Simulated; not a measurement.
Molecular dynamics of K3HS2O8

Input file:

```yaml
accuracy: low
crystal:
  lattice:
    - [7.356638, -2.853553, 0.0]
    - [7.356638, 2.853553, 0.0]
    - [-2.207816, 0.0, 9.55473]
  atoms:
    - { symbol: K, position: [0.96087, 0.42725, 0.65174] }
    - { symbol: K, position: [0.57275, 0.03913, 0.84826] }
    - { symbol: K, position: [0.03913, 0.57275, 0.34826] }
    - { symbol: K, position: [0.42725, 0.96087, 0.15174] }
    - { symbol: K, position: [0.24856, 0.75144, 0.75] }
    - { symbol: K, position: [0.75144, 0.24856, 0.25] }
    - { symbol: H, position: [0.5, 0.5, 0.0] }
    - { symbol: H, position: [0.5, 0.5, 0.5] }
    - { symbol: S, position: [0.15537, 0.61223, 0.0384] }
    - { symbol: S, position: [0.38777, 0.84463, 0.4616] }
    - { symbol: S, position: [0.84463, 0.38777, 0.9616] }
    - { symbol: S, position: [0.61223, 0.15537, 0.5384] }
    - { symbol: O, position: [0.30257, 0.67917, 0.06178] }
    - { symbol: O, position: [0.32083, 0.69743, 0.43822] }
    - { symbol: O, position: [0.69743, 0.32083, 0.93822] }
    - { symbol: O, position: [0.67917, 0.30257, 0.56178] }
    - { symbol: O, position: [0.1067, 0.5879, 0.88474] }
    - { symbol: O, position: [0.4121, 0.8933, 0.61526] }
    - { symbol: O, position: [0.8933, 0.4121, 0.11526] }
    - { symbol: O, position: [0.5879, 0.1067, 0.38474] }
    - { symbol: O, position: [0.92035, 0.81795, 0.10848] }
    - { symbol: O, position: [0.18205, 0.07965, 0.39152] }
    - { symbol: O, position: [0.07965, 0.18205, 0.89152] }
    - { symbol: O, position: [0.81795, 0.92035, 0.60848] }
    - { symbol: O, position: [0.32405, 0.36805, 0.0991] }
    - { symbol: O, position: [0.63195, 0.67595, 0.4009] }
    - { symbol: O, position: [0.67595, 0.63195, 0.9009] }
    - { symbol: O, position: [0.36805, 0.32405, 0.5991] }
basis:
  ecutwfc: 420.0
kpoints:
  mp_grid: { grid: [2, 2, 1] }
hamiltonian:
  xc: pbe
  dispersion: d3bj
scf:
  occupations: { method: fermi_dirac, width: 0.05 }
  lower_state_search: "off"
md:
  timestep: 0.5
  n_steps: 130
  ensemble: npt_langevin
  temperature: 1500.0
  initial_velocities: maxwell_boltzmann
  seed: 28358
  friction: 0.02
  pressure: 0.0
  fix_cell: [shape]
```

Run as:

```bash
$ dft run input.yaml --threads 2 --pin off --max-ram 5120MiB --backend cpu --events-out ev --progress --plain --runs-dir out
```

It starts from an unrelaxed structure (largest force component 0.57 eV/Å).

Output, in part (step lines):

```
md step     0: t =     0.00 fs  T =  1446.4 K  F+E_penalty+E_count = -21957.79501612 eV  E_kin = 5.235030 eV  conserved = -21953.33481602 eV  P_inst = 1.1160 GPa  V = 401.1564 Å³  selection 1  (8 SCF iters)
[... lines left out ...]
```

The steps, from the saved trajectory:

```csv
time (fs),T (K),potential energy less start (eV),conserved less start (meV/atom),P (GPa),volume (Å³)
0.0,1446,0.000,0.00,1.1,401.2
2.0,1381,0.345,0.04,1.5,401.2
4.0,1221,1.055,0.11,2.0,401.0
6.0,1074,1.700,0.13,2.5,400.8
8.0,1099,2.119,0.13,2.8,400.9
10.0,1041,2.201,0.09,2.5,401.2
12.0,1126,2.174,0.04,1.7,401.6
14.0,942,2.405,0.06,0.9,402.2
16.0,867,2.805,0.09,0.5,402.9
18.0,792,3.184,0.09,0.2,403.3
20.0,861,3.496,0.11,-0.1,403.9
22.0,801,3.660,0.12,-0.5,404.5
24.0,808,3.596,0.12,-0.8,405.5
26.0,945,3.308,0.12,-1.1,407.0
28.0,1089,2.751,-0.05,-0.9,408.9
30.0,1152,2.964,0.10,0.3,410.6
32.0,1315,2.253,-0.56,-0.3,412.4
34.0,1281,2.156,-0.01,-1.1,414.2
36.0,1299,2.289,0.02,-1.0,415.7
38.0,1350,2.354,-0.04,-0.5,417.8
40.0,1436,2.647,-0.08,0.6,419.7
42.0,1406,3.345,-0.06,2.2,421.4
44.0,1179,3.937,0.02,3.2,423.2
46.0,1321,3.932,-0.01,3.7,425.4
48.0,1365,3.610,-0.07,3.4,428.1
50.0,1570,3.285,-0.22,3.2,430.8
52.0,1422,3.665,0.01,2.9,433.5
54.0,1487,3.598,-0.23,1.4,436.7
56.0,1348,3.797,-0.04,-0.4,439.5
58.0,1265,4.206,0.02,-1.8,442.3
60.0,1188,4.471,0.00,-3.0,445.5
62.0,1270,4.593,-0.03,-4.0,448.7
64.0,1329,4.665,-0.04,-4.7,451.7
```

All steps were run. The conserved energy stayed within 0.56 meV per atom of its start (net change -0.021 meV per atom), so the integration is sound. The mean temperature of the second half is 10 % below the set value. A run of 0.065 ps of so small a system gives no equilibrium averages. Limits of this set-up: coarse k mesh, low accuracy level. The cell's volume went from 401 to 453 Å³.

Mean squared displacements from the first frame to the last, about the centre of mass, the cell's change included: K 0.11 Å², H 0.16 Å², S 0.10 Å², O 0.20 Å².

Last frame:

```xyz
28
Lattice="7.6616 -2.9718 0.0000 7.6616 2.9718 0.0000 -2.2993 0.0000 9.9508" Properties=species:S:1:pos:R:3
K 8.954 -1.482 6.120
K 3.049 -1.884 8.638
K 3.753 1.756 3.207
K 10.100 1.639 1.536
K 5.858 1.612 7.357
K 6.987 -1.559 2.473
H 7.703 -0.148 0.396
H 6.279 0.106 5.343
S 6.010 1.139 0.522
S 8.330 1.412 4.388
S 7.272 -1.659 9.758
S 4.641 -1.305 5.209
O 7.438 0.700 1.069
O 6.831 1.438 4.226
O 5.703 -1.159 9.317
O 6.306 -0.899 5.698
O 3.904 1.498 9.059
O 8.732 1.512 5.789
O 9.407 -1.824 1.290
O 4.378 -1.362 3.684
O 13.169 -0.363 1.111
O 1.014 -0.214 3.581
O 0.104 0.079 9.003
O 12.173 0.215 5.692
O 4.945 0.025 0.587
O 8.916 0.222 3.706
O 8.006 -0.420 9.433
O 3.879 -0.070 5.812
```

Time of the run: 13 min on 2 threads of Arm Neoverse V2 (shared host), peak memory 1.1 GiB.
